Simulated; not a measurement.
# C5H4F6O2Ti: single points with varied inputs, part 2 of 2

Gaussian basis; the settings change from run to run. Earlier steps stand in the parts before.

**6. wPBEh/x2c-TZVPPall**

Set apart from the defaults: atoms shaken by 0.15 Å, a point charge of 0.50 e beside it.

Input file in.yaml:

```yaml
crystal:
  periodic: [false, false, false]
  atoms:
    - {symbol: C, position_ang: [-1.253384, -0.890104, 2.167458]}
    - {symbol: C, position_ang: [-0.394154, -0.846529, 0.838039]}
    - {symbol: C, position_ang: [-1.121452, 0.290878, 0.217191]}
    - {symbol: C, position_ang: [-0.264736, 0.511949, -0.709165]}
    - {symbol: C, position_ang: [-0.990060, 1.989368, -1.950433]}
    - {symbol: F, position_ang: [-0.116446, 2.726971, -1.767681]}
    - {symbol: F, position_ang: [-0.536227, 1.168110, -3.241485]}
    - {symbol: F, position_ang: [-2.046462, 2.175570, -1.986019]}
    - {symbol: O, position_ang: [1.134513, 0.064294, -1.403654]}
    - {symbol: Ti, position_ang: [2.480591, -0.687344, -0.042715]}
    - {symbol: F, position_ang: [2.536712, -2.282944, -0.550156]}
    - {symbol: F, position_ang: [3.522272, -0.180889, -1.512881]}
    - {symbol: F, position_ang: [2.965992, -0.268646, 1.335297]}
    - {symbol: O, position_ang: [0.567356, -0.883639, 0.875554]}
    - {symbol: H, position_ang: [-2.362172, -0.809928, 1.717501]}
    - {symbol: H, position_ang: [-0.991141, -0.863491, 3.225181]}
    - {symbol: H, position_ang: [-1.340737, -2.427279, 1.999621]}
    - {symbol: H, position_ang: [-1.994199, 0.806876, 0.269292]}
basis:
  gaussian: {orbitals: x2c-TZVPPall, point_charges: [{charge: 0.50, position_ang: [6.962, 0.459, 0.859]}]}
hamiltonian: {xc: {name: wPBEh}}
output: {forces: true}
```

On the command line:

```bash
$ dft run in.yaml --threads 11 --pin off --events-out ev --progress --plain --max-ram 120832MiB --backend cuda --devices 0, --max-vram 75GiB
```

What it wrote (excerpt; [...] marks lines left out):

```text
Functional definition: wPBEh
  name "wPBEh"
  cite "Heyd, Scuseria & Ernzerhof, J. Chem. Phys. 118, 8207 (2003) doi:10.1063/1.1564060"
  cite "Krukau, Vydrov, Izmaylov & Scuseria, J. Chem. Phys. 125, 224106 (2006) doi:10.1063/1.2404663"
  cite "Heyd & Scuseria, J. Chem. Phys. 120, 7274 (2004) doi:10.1063/1.1668634"
  cite "Ernzerhof & Perdew, J. Chem. Phys. 109, 3313 (1998) doi:10.1063/1.476928"
  cite "Perdew, Burke & Ernzerhof, Phys. Rev. Lett. 77, 3865 (1996) doi:10.1103/PhysRevLett.77.3865"
  parent pbe
[...]
2887 factors; their error is unknown
165 factors; integrals over basis functions are off by at most 2.8e-7 eV
[...]
mean field -48869.61311963 eV, -1795.9251571328 hartree, gradient 3.8e-5 eV, S^2 0.000000; 0 other end points of the search recorded, 0 dependent functions left out
[...]
Atom 8 at     1.134513     0.064294    -1.403654 Å, force    -4.529272     1.213278     5.225024 eV/Å
Atom 9 at     2.480591    -0.687344    -0.042715 Å, force    -5.746223    -0.533903   -16.855675 eV/Å
Atom 10 at     2.536712    -2.282944    -0.550156 Å, force     0.168324    -3.006934     0.355448 eV/Å
Atom 11 at     3.522272    -0.180889    -1.512881 Å, force     0.174258    -0.027078     2.274912 eV/Å
Atom 12 at     2.965992    -0.268646     1.335297 Å, force     4.766139     3.864506    12.191425 eV/Å
Atom 13 at     0.567356    -0.883639     0.875554 Å, force    48.557296    -5.777856     0.578705 eV/Å
Atom 14 at    -2.362172    -0.809928     1.717501 Å, force     2.296560     0.317751     2.232898 eV/Å
Atom 15 at    -0.991141    -0.863491     3.225181 Å, force     0.137738     0.348465    -0.208253 eV/Å
Atom 16 at    -1.340737    -2.427279     1.999621 Å, force     0.046716     3.386734     0.807497 eV/Å
Atom 17 at    -1.994199     0.806876     0.269292 Å, force    -2.556780     0.668027     0.618183 eV/Å
Dipole moment:    -1.153456     0.400258     1.338961 e Å
```

It took 3.7 s on 1 × H100 with 11 threads of AMD EPYC 7R13, shared host; peak host memory 1.4 GiB.

Largest force 48.903 eV/Å, dipole 8.70 D.

**7. B2GP-PLYP/6-31G***

Set apart from the defaults: charge -1, multiplicity 2.

Input file in.yaml:

```yaml
crystal:
  periodic: [false, false, false]
  atoms:
    - {symbol: C, position_ang: [-1.356580, -1.149304, 2.128386]}
    - {symbol: C, position_ang: [-0.493820, -0.626561, 1.032256]}
    - {symbol: C, position_ang: [-1.004684, 0.292854, 0.086487]}
    - {symbol: C, position_ang: [-0.191094, 0.767624, -0.903350]}
    - {symbol: C, position_ang: [-0.725831, 1.765176, -1.934033]}
    - {symbol: F, position_ang: [-0.030699, 2.897401, -1.875606]}
    - {symbol: F, position_ang: [-0.609437, 1.262522, -3.159392]}
    - {symbol: F, position_ang: [-2.009948, 2.055704, -1.724955]}
    - {symbol: O, position_ang: [1.035150, 0.472616, -1.096334]}
    - {symbol: Ti, position_ang: [2.322426, -0.691606, -0.203455]}
    - {symbol: F, position_ang: [2.356631, -2.413438, -0.506928]}
    - {symbol: F, position_ang: [3.484509, -0.173542, -1.414980]}
    - {symbol: F, position_ang: [3.172122, -0.172765, 1.234167]}
    - {symbol: O, position_ang: [0.692252, -1.027318, 0.991394]}
    - {symbol: H, position_ang: [-2.391776, -0.828725, 2.030499]}
    - {symbol: H, position_ang: [-0.956229, -0.799011, 3.083705]}
    - {symbol: H, position_ang: [-1.299707, -2.239538, 2.139458]}
    - {symbol: H, position_ang: [-2.030683, 0.619210, 0.144484]}
basis:
  gaussian: {orbitals: "6-31G*"}
total_charge: -1
magnetization: {spin_polarized: true, initial_magnetization: 1}
hamiltonian: {xc: {name: B2GP-PLYP}}
output: {forces: true}
```

On the command line:

```bash
$ dft run in.yaml --threads 11 --pin off --events-out ev --progress --plain --max-ram 120832MiB --backend cpu
```

What it wrote (excerpt; [...] marks lines left out):

```text
Functional definition: B2GP-PLYP
  name "B2GP-PLYP"
  cite "Karton, Tarnopolsky, Lamère, Schatz & Martin, J. Phys. Chem. A 112, 12868 (2008) doi:10.1021/jp801805p"
  cite "Becke, Phys. Rev. A 38, 3098 (1988) doi:10.1103/PhysRevA.38.3098"
  cite "Lee, Yang & Parr, Phys. Rev. B 37, 785 (1988) doi:10.1103/PhysRevB.37.785"
[...]
2225 factors; integrals over basis functions are off by at most 1.0e-3 eV
[...]
mean field -48706.18378613 eV, -1789.9192399033 hartree, gradient 2.8e-6 eV, S^2 0.751821; 12 other end points of the search recorded, 0 dependent functions left out
18 core orbitals not correlated: weight in the atoms' cores, before any rotation towards them, 1.000 or more for the frozen orbitals, at most 0.000 for the correlated occupied ones
reference -48706.18394877 eV, -1789.9192458802 hartree; 46, 45 occupied and 175, 176 virtual orbitals, 2225 factors
[...]
Atom 8 at     1.035150     0.472616    -1.096334 Å, force    -1.737691     1.540054    -1.159440 eV/Å
Atom 9 at     2.322426    -0.691606    -0.203455 Å, force    -0.659312    -0.275548     0.634488 eV/Å
Atom 10 at     2.356631    -2.413438    -0.506928 Å, force    -0.125710    -2.588666    -0.776111 eV/Å
Atom 11 at     3.484509    -0.173542    -1.414980 Å, force     2.487462     0.831612    -2.234824 eV/Å
Atom 12 at     3.172122    -0.172765     1.234167 Å, force     1.233745     1.146417     2.131914 eV/Å
Atom 13 at     0.692252    -1.027318     0.991394 Å, force    -1.456569    -0.635333     1.516151 eV/Å
Atom 14 at    -2.391776    -0.828725     2.030499 Å, force    -0.111409    -0.015926     0.050143 eV/Å
Atom 15 at    -0.956229    -0.799011     3.083705 Å, force    -0.055235    -0.008271    -0.005630 eV/Å
Atom 16 at    -1.299707    -2.239538     2.139458 Å, force    -0.040167     0.023112    -0.012420 eV/Å
Atom 17 at    -2.030683     0.619210     0.144484 Å, force    -0.062757     0.009744     0.015879 eV/Å
Dipole moment:    -2.019373     0.579973     0.209836 e Å
```

It took 73 s on 11 threads of AMD EPYC 7R13, shared host; peak memory 2 GiB.

Largest force 3.446 eV/Å, ⟨S²⟩ 0.752.

**8. RPA/cc-pVDZ**

This run has charge -1, multiplicity 2, a grid of angular degree 11, correlated electrons set to outside_noble_gas.

in.yaml, as its differences from that of step 7:

```diff
@@ -22,6 +22,6 @@
 basis:
-  gaussian: {orbitals: "6-31G*"}
+  gaussian: {orbitals: cc-pVDZ, final_grid: {core_spheres: 5, valence_spheres: 4, degree: 11}}
 total_charge: -1
 magnetization: {spin_polarized: true, initial_magnetization: 1}
-hamiltonian: {xc: {name: B2GP-PLYP}}
-output: {forces: true}
+hamiltonian: {xc: {name: PBE}}
+correlation: {method: rpa, electrons: outside_noble_gas}
```

Same command.

What it wrote (excerpt; [...] marks lines left out):

```text
Functional definition: PBE
  name "PBE"
  cite "Perdew, Burke & Ernzerhof, Phys. Rev. Lett. 77, 3865 (1996) doi:10.1103/PhysRevLett.77.3865"
  parent pbe
[...]
2311 factors; integrals over basis functions are off by at most 1.2e-3 eV
[...]
mean field -48740.66632559 eV, -1791.1864498552 hartree, gradient 5.6e-6 eV, S^2 0.754418; 10 other end points of the search recorded, 0 dependent functions left out
22 core orbitals not correlated: weight in the atoms' cores, before any rotation towards them, 0.973 or more for the frozen orbitals, at most 0.025 for the correlated occupied ones
reference -48615.77701791 eV, -1786.5968524510 hartree; 42, 41 occupied and 181, 182 virtual orbitals, 2311 factors
Total energy: -48709.51865945 eV, -1790.0417942371 hartree
```

It took 22 s on 11 threads of AMD EPYC 7R13, shared host; peak memory 1.4 GiB.

⟨S²⟩ 0.754.

**9. PBEsol/cc-pVDZ**

Options: atoms shaken by 0.08 Å.

Input file in.yaml:

```yaml
crystal:
  periodic: [false, false, false]
  atoms:
    - {symbol: C, position_ang: [-1.265202, -1.208084, 2.102917]}
    - {symbol: C, position_ang: [-0.537540, -0.604759, 0.979266]}
    - {symbol: C, position_ang: [-1.003188, 0.312446, -0.026999]}
    - {symbol: C, position_ang: [-0.248696, 0.800379, -0.962179]}
    - {symbol: C, position_ang: [-0.897789, 1.632753, -1.971916]}
    - {symbol: F, position_ang: [0.054579, 2.888384, -1.752590]}
    - {symbol: F, position_ang: [-0.617150, 1.203105, -3.190871]}
    - {symbol: F, position_ang: [-2.008279, 2.122832, -1.601533]}
    - {symbol: O, position_ang: [0.970441, 0.488257, -1.009077]}
    - {symbol: Ti, position_ang: [2.089336, -0.723620, -0.152128]}
    - {symbol: F, position_ang: [2.361181, -2.519509, -0.539149]}
    - {symbol: F, position_ang: [3.414814, -0.162299, -1.282699]}
    - {symbol: F, position_ang: [3.066129, -0.177481, 1.392072]}
    - {symbol: O, position_ang: [0.697419, -1.099433, 1.007307]}
    - {symbol: H, position_ang: [-2.440097, -0.663747, 1.936385]}
    - {symbol: H, position_ang: [-1.081412, -0.834588, 3.107467]}
    - {symbol: H, position_ang: [-1.317121, -2.246265, 2.135582]}
    - {symbol: H, position_ang: [-2.012895, 0.612347, 0.063570]}
basis:
  gaussian: {orbitals: cc-pVDZ}
hamiltonian: {xc: {name: PBEsol}}
output: {forces: true}
```

Same command.

What it wrote (excerpt; [...] marks lines left out):

```text
Functional definition: PBEsol
  name "PBEsol"
  cite "Perdew et al., Phys. Rev. Lett. 100, 136406 (2008) doi:10.1103/PhysRevLett.100.136406"
  cite "Perdew, Burke & Ernzerhof, Phys. Rev. Lett. 77, 3865 (1996) doi:10.1103/PhysRevLett.77.3865"
  parent pbesol
[...]
2683 factors; their error is unknown
[...]
mean field -48627.81634969 eV, -1787.0392897332 hartree, gradient 5.1e-5 eV, S^2 0.000000; 0 other end points of the search recorded, 0 dependent functions left out
[...]
reference -48627.81643045 eV, -1787.0392927012 hartree; 63, 63 occupied and 182, 182 virtual orbitals, 2683 factors
Total energy: -48627.81643045 eV, -1787.0392927012 hartree
Atom 0 at    -1.265202    -1.208084     2.102917 Å, force    -5.411141     4.932986    -1.118610 eV/Å
Atom 1 at    -0.537540    -0.604759     0.979266 Å, force     2.711670    -1.240880     0.582074 eV/Å
[...]
Atom 8 at     0.970441     0.488257    -1.009077 Å, force     1.379998     0.513646    -1.756672 eV/Å
Atom 9 at     2.089336    -0.723620    -0.152128 Å, force     6.764207    -1.331329     0.343234 eV/Å
Atom 10 at     2.361181    -2.519509    -0.539149 Å, force    -0.724265     1.868255     0.367374 eV/Å
Atom 11 at     3.414814    -0.162299    -1.282699 Å, force    -0.896316    -0.208777     0.535202 eV/Å
Atom 12 at     3.066129    -0.177481     1.392072 Å, force    -1.468222    -0.651524    -2.029700 eV/Å
Atom 13 at     0.697419    -1.099433     1.007307 Å, force    -3.284148     1.031108    -0.099551 eV/Å
Atom 14 at    -2.440097    -0.663747     1.936385 Å, force     2.548930    -2.006380     0.610712 eV/Å
Atom 15 at    -1.081412    -0.834588     3.107467 Å, force     0.896621     0.438282     0.531817 eV/Å
Atom 16 at    -1.317121    -2.246265     2.135582 Å, force    -0.050040    -2.629295    -0.267391 eV/Å
Atom 17 at    -2.012895     0.612347     0.063570 Å, force    -1.625367     0.327407     0.143565 eV/Å
Dipole moment:    -1.974120    -0.003300     0.330619 e Å
```

It took 2.4 s on 11 threads of AMD EPYC 7R13, shared host; peak memory 1.4 GiB.

Largest force 7.407 eV/Å, dipole 9.61 D.

**10. All runs side by side**

```tsv
level	charge	multiplicity	geometry	functions	energy (eV)	time
r2SCAN0/def2-TZVPD	0	1	relaxed	589	-48763.564	2.9 s
LC-wPBE/def2-mTZVP	-1	2	relaxed	302	-48759.639	6 s
r2SCANh/ANO-RCC-VTZP	0	1	relaxed, point charge	505	-48906.670	8 s
rPW86-PBE/aug-cc-pVDZ	0	1	relaxed	394	-48832.698	3.3 s
wPBEh/x2c-TZVPPall	0	1	shaken, point charge	523	-48869.613	3.7 s
B2GP-PLYP/6-31G*	-1	2	relaxed	239	-48732.279	73 s
RPA/cc-pVDZ	-1	2	relaxed	245	-48709.519	22 s
PBEsol/cc-pVDZ	0	1	shaken	245	-48627.816	2.4 s
```

**11. Outcome**

This closing draws on all 2 parts.

```
                                         quantity                   value
                                             runs                       8
                                         quickest   PBEsol/cc-pVDZ, 2.4 s
                                          slowest  B2GP-PLYP/6-31G*, 73 s
spread of total energies, same state and geometry                 69.1 eV
                  dipole, same state and geometry          5.72 to 6.13 D
```

B2GP-PLYP/6-31G* took 30 times as long as PBEsol/cc-pVDZ. The jobs differ in tasks and options as well as level. Total energies at one charge and spin differ by 69 eV between levels, so only differences within one level mean anything. At the PBE0-D4/def2-TZVP geometry and in the same state, runs without warnings or point charges leave forces up to 1.79 eV/Å (rPW86-PBE/aug-cc-pVDZ), against 7.4 eV/Å where the atoms were moved.
